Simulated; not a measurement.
Crystal: Nb3Ru.

```xyz
4
Lattice="0.0000 3.2319 3.2319 3.2319 0.0000 3.2319 3.2319 3.2319 0.0000" Properties=species:S:1:pos:R:3 pbc="T T T"
Ru    0.0000    0.0000    0.0000
Nb    3.2319    3.2319    3.2319
Nb    4.8478    4.8478    4.8478
Nb    1.6159    1.6159    1.6159
```

The cell comes from a database or a generator and needn't be the stable form of this composition.

Base run:

```yaml
Program: an electronic-structure code
Functional: LDA
Potentials_or_basis: all-electron LAPW, scalar-relativistic
Cutoff: 222 eV
Density_cutoff: 887 eV
Basis_error_allowed: 0.002 eV/atom
k_mesh: 7 × 7 × 7
Occupations: fermi-dirac, width 0.05 eV
Spin: no spin polarisation
```

Its results: pressure -11.9 GPa.

The run is repeated on the same cell with these changes: functional from LDA to PBEsol. What comes out?

Pressure -7.6 GPa.


Not every run made on this cell is shown here.

Time and hardware: of two timed runs behind this (inputs of 4 atoms), the shorter needed 15 s of wall time and the longer 16 s, on 2 threads of Intel Xeon Platinum 8488C (Sapphire Rapids). The hosts were shared, so the times are rough. The program was a development build.
